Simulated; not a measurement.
**Nb: stress in a strained cell**

Aim: deform Nb (equal xx and yy strain of -1 %) and compute stress, forces and field gradients with LAPW, PAW and all-electron datasets made for the crystal.

Computed with an electronic-structure code (DFT LDA, scalar-relativistic, unless a step's input says otherwise).

**1. Starting point**

It takes space group Fm-3m (No. 225, cubic). The conventional cell has a = 4.230 Å, b = 4.230 Å, c = 4.230 Å, α = 90.00°, β = 90.00°, γ = 90.00°. Around Nb (site symmetry m-3m) lie 12 Nb at 2.99 Å.

Structure file:

```cif
data_structure
_symmetry_space_group_name_H-M 'Fm-3m'
_symmetry_Int_Tables_number 225
_cell_length_a 4.2300
_cell_length_b 4.2300
_cell_length_c 4.2300
_cell_angle_alpha 90.000
_cell_angle_beta 90.000
_cell_angle_gamma 90.000
_cell_volume 75.69
loop_
_atom_site_label
_atom_site_type_symbol
_atom_site_symmetry_multiplicity
_atom_site_Wyckoff_symbol
_atom_site_fract_x
_atom_site_fract_y
_atom_site_fract_z
_atom_site_occupancy
Nb1 Nb 4 a 0.00000 0.00000 0.00000 1
```

The file gives the conventional cell by its symmetry; the runs use the cell typed in the input.

**2. After the deformation**

Space group Fm-3m before, I4/mmm after.

**3. LAPW, all electrons**

The input, input.yaml:

```yaml
crystal:
  lattice:
    - [0.0, 2.09385, 2.115]
    - [2.09385, 0.0, 2.115]
    - [2.09385, 2.09385, 0.0]
  atoms:
    - { symbol: Nb, position: [0.0, 0.0, 0.0] }
kpoints:
  mp_grid: { grid: [13, 13, 13] }
  band_path:
    path:
      - [0.0, 0.0, 0.0]
      - [0.0, 0.5, 0.5]
      - [0.25, 0.75, 0.5]
      - [0.0, 0.5, 0.0]
      - [0.0, 0.0, 0.0]
      - [0.5, 0.5, 0.0]
      - [0.3725125, 0.6274875, 0.0]
      - [-0.3725125, 0.3725125, 0.0]
      - [0.0, 0.0, 0.0]
    npoints: 5
scf:
  occupations: { method: fermi_dirac, width: 0.03 }
hamiltonian:
  xc: lda
  pseudopotentials: { kind: all_electron, lapw: { basis_error: 0.0005 } }
output:
  forces: true
  stress: true
  eigenvalues: true
```

The run is started by

```sh
> dft run input.yaml --threads 1 --pin off --max-ram 3072MiB --backend cpu --events-out ev --progress --plain --runs-dir out
```

Log, cut to the lines that bear on the results:

```text
LAPW: plane waves up to 7.594 Å⁻¹, error target 5.0e-4 eV per atom; small_component_spin mean_spin; Nb in spheres of 1.481 Å, 29 of its electrons in bands, Dirac shells []
[...]
Pseudopotentials: kind: all_electron
Pseudopotential: Nb, LAPW, valence charge 29, Koelling and Harmon's equation, gaussian nucleus
Functional definition: SPW92
[...]
Crystal: 1 atoms, lattice volume = 18.545 Å³
Basis set: ecut = 219.71532563838937 eV, 137 PW (Γ), exchange–correlation at level 2
Bands: 19, of which v1, the nominal top of the filled ones, is band 15 counted from 1 (14 counted from 0)
Symmetry: 16 space group operations
Space group: I4/mmm (ITA 139), of the structure as read, at distance tolerance 2.6e-5 Å
k-points: 196 of 2197
[...]
SCF iter   1: F=—  HF=-103836.312335 eV  |F-HF|=—  |Δ(HF+E_count)|=         —  Δρ=3.87e-2  dr2=1.74e-1  ethr=5.97e-4  ⟨swp⟩=2.6  Hψ=23050  notcnv=0
[...]
the basis was enlarged: its passes take 589.0 KiB over the memory plan, 1 of 1 planned eigensolver slots
[...]
SCF iter   6: F=-103835.781173 eV  HF=-103835.781173 eV  |F-HF|=1.16e-9  |Δ(HF+E_count)|=   1.86e-8  Δρ=1.09e-6  dr2=1.08e-10  ethr=1.32e-9  ⟨swp⟩=2.7  Hψ=10861  notcnv=0
[...]
NSCF: frozen V_eff on 41 k-points
SCF converged after 6 iterations
Free energy (F): -103835.781173 eV
[...]
E sigma→0 (E₀):  -103835.778688 eV
Entropy (-TS):   -0.004971 eV (-4.971 meV/atom)
Fermi energy:    19.336196 eV
[...]
--- Forces (eV/Å), atoms counted from 1 ---
  atom   1  Nb    -0.00000000     0.00000000     0.00000000
[...]
--- Stress (GPa, compression-positive) ---
       -8.317021       0.000000       0.000000
        0.000000      -8.317021       0.000000
        0.000000       0.000000      -5.263492
  P = ⅓ Tr σ = -7.2992 GPa (-72.992 kbar)
--- Band table (eV; the first three rows and the last of 196) ---
  k-point 0: bands = ["-322.9699", "-322.9699", "-322.9680", "-173.2317", "-173.2284", "-173.2142", "-173.2142", "-173.2141", "-35.2525", "-10.6744", "-10.6735", "-10.6735", "13.1356", "19.3576", "19.4767", "19.4767", "21.9742", "22.1333", "31.1942"]
[...]
```

Run time: 12 s. Hardware: 1 thread of Intel Xeon Platinum 8488C (Sapphire Rapids), shared host; peak memory 0.42 GiB.

Result: pressure -7.30 GPa; no gap.

**4. Frozen-core PAW**

The input, input.yaml:

```yaml
crystal:
  lattice:
    - [0.0, 2.09385, 2.115]
    - [2.09385, 0.0, 2.115]
    - [2.09385, 2.09385, 0.0]
  atoms:
    - { symbol: Nb, position: [0.0, 0.0, 0.0] }
kpoints:
  mp_grid: { grid: [13, 13, 13] }
scf:
  occupations: { method: fermi_dirac, width: 0.03 }
hamiltonian:
  xc: lda
  pseudopotentials: { kind: paw }
output:
  forces: true
  stress: true
  eigenvalues: true
  efg: { contact_densities: true }
```

The run is started by

```sh
> dft run input.yaml --threads 1 --pin off --max-ram 3072MiB --backend cpu --events-out ev --progress --plain --runs-dir out
```

Log, cut to the lines that bear on the results:

```text
Nb: output.efg is read without spin–orbit coupling, which moves field gradients at and beside such atoms by some per cent and up to a factor of two; PAW files take it under magnetization.noncollinear and magnetization.spin_orbit
[...]
Pseudopotentials: kind: paw
Pseudopotential: Nb, paw, valence charge 13, recommended cutoff 420 eV (normal)
[... 1 set-up line as earlier in the session ...]
[...]
Crystal: 1 atoms, lattice volume = 18.545 Å³
Basis set: ecut = 420 eV, 339 PW (Γ)
Bands: 11, of which v1, the nominal top of the filled ones, is band 7 counted from 1 (6 counted from 0)
[... 2 set-up lines as earlier in the session ...]
k-points: 196 of 2197
[...]
SCF iter   1: F=—  HF=-4442.213424 eV  |F-HF|=—  |Δ(HF+E_count)|=         —  Δρ=6.59e-3  dr2=1.83e-3  ethr=1.77e-3  ⟨swp⟩=5.5  Hψ=12886  notcnv=0
[...]
SCF converged after 6 iterations
Free energy (F): -4442.213053 eV
[...]
E sigma→0 (E₀):  -4442.210564 eV
Entropy (-TS):   -0.004978 eV (-4.978 meV/atom)
Fermi energy:    17.240090 eV
[...]
--- Forces (eV/Å), atoms counted from 1 ---
  atom   1  Nb     0.00000000     0.00000000     0.00000000
[...]
--- Stress (GPa, compression-positive) ---
       -8.307999       0.000000       0.000000
        0.000000      -8.307999       0.000000
        0.000000       0.000000      -5.253670
  P = ⅓ Tr σ = -7.2899 GPa (-72.899 kbar)
--- PAW observables at the nuclei: V_zz in 10²¹ V/m², potentials from the cell's mean, atoms counted from 1 ---
  atom   1  Nb V_zz =    -0.860556   η = 0.0000   by run symmetry: allowed
            electrostatic potential = -6144.562599 V   contact ρ = 538591.830229 e/Å³
--- Band table (eV; the first three rows and the last of 196) ---
  k-point 0: bands = ["-37.3554", "-12.7803", "-12.7795", "-12.7795", "11.0408", "17.2608", "17.3798", "17.3798", "19.8758", "20.0348", "29.1023"]
[...]
```

Run time: 2.3 s. Hardware: 1 thread of Intel Xeon Platinum 8488C (Sapphire Rapids), shared host; peak memory 0.4 GiB.

Result: pressure -7.29 GPa; no gap; Vzz Nb -0.86 (η = 0.00) (10²¹ V/m²).

**5. Datasets made for this crystal**

Edit input.yaml of step 4 so:

```diff
@@ -13,3 +13,3 @@
   xc: lda
-  pseudopotentials: { kind: paw }
+  pseudopotentials: { kind: all_electron, datasets: crystal }
 output:
```

The run is started by

```sh
> dft run input.yaml --threads 1 --pin off --max-ram 3072MiB --backend cpu --events-out ev --progress --plain --runs-dir out
```

Log, cut to the lines that bear on the results:

```text
[...]
Nb: output.efg is read without spin–orbit coupling, which moves field gradients at and beside such atoms by some per cent and up to a factor of two; PAW files take it under magnetization.noncollinear and magnetization.spin_orbit
[...]
[... 1 set-up line as earlier in the session ...]
Pseudopotential: Nb, paw, valence charge 13, recommended cutoff 240 eV (normal), Koelling and Harmon's equation, gaussian nucleus
[... 1 set-up line as earlier in the session ...]
[...]
Crystal: 1 atoms, lattice volume = 18.545 Å³
Basis set: ecut = 240 eV, 169 PW (Γ)
Bands: 11, of which v1, the nominal top of the filled ones, is band 7 counted from 1 (6 counted from 0)
[... 2 set-up lines as earlier in the session ...]
k-points: 196 of 2197
[...]
In the spheres:  the bands' charges fall short by 7.5e-7 e at most (sound up to 1e-3)
Fermi energy:    19.336231 eV
[...]
  The terms above E_closure are by the made datasets' own strengths, without shells solved beside the bands.
--- Forces (eV/Å), atoms counted from 1 ---
  atom   1  Nb    -0.00000000     0.00000000    -0.00000000
[...]
--- Stress (GPa, compression-positive) ---
       -8.313432       0.000000       0.000000
        0.000000      -8.313432       0.000000
        0.000000      -0.000000      -5.260446
  P = ⅓ Tr σ = -7.2958 GPa (-72.958 kbar)
--- PAW observables at the nuclei: V_zz in 10²¹ V/m², potentials from the cell's mean, atoms counted from 1 ---
  atom   1  Nb V_zz =    -0.881402   η = 0.0000   by run symmetry: allowed
            electrostatic potential = -6140.486316 V   contact ρ = 538640.823553 e/Å³
--- Band table (eV; the first three rows and the last of 196) ---
  k-point 0: bands = ["-35.2523", "-10.6742", "-10.6734", "-10.6734", "13.1356", "19.3576", "19.4767", "19.4767", "21.9742"]
[...]
```

Run time: 5.7 s. Hardware: 1 thread of Intel Xeon Platinum 8488C (Sapphire Rapids), shared host; peak memory 0.38 GiB.

In short: pressure -7.30 GPa; no gap; Vzz Nb -0.88 (η = 0.00) (10²¹ V/m²).

**6. Stress and forces compared**

Stress (GPa, compression positive):

| method | xx | yy | zz | yz | xz | xy |
| --- | --- | --- | --- | --- | --- | --- |
| LAPW | -8.32 | -8.32 | -5.26 | 0.00 | 0.00 | 0.00 |
| PAW | -8.31 | -8.31 | -5.25 | 0.00 | 0.00 | 0.00 |
| crystal datasets | -8.31 | -8.31 | -5.26 | 0.00 | 0.00 | 0.00 |

| method | pressure (GPa) | Vzz Nb (10²¹ V/m²) | SCF cycles, all passes |
| --- | --- | --- | --- |
| LAPW | -7.30 | – | 6 |
| PAW | -7.29 | -0.86 | 6 |
| crystal datasets | -7.30 | -0.88 | 7 |

**7. Results**

| quantity | value |
| --- | --- |
| pressure | LAPW -7.30, PAW -7.29, crystal datasets -7.30 GPa |
| largest shear or deviatoric stress (LAPW) | 2.04 GPa |

The largest part of the stress beyond the pressure is 2.04 GPa in size, in the zz component. No run of the undeformed cell stands beside it, so the pressure holds what the given cell had before the change. PAW: stress within 0.01 GPa of LAPW. Crystal datasets: stress within 0.01 GPa of LAPW.
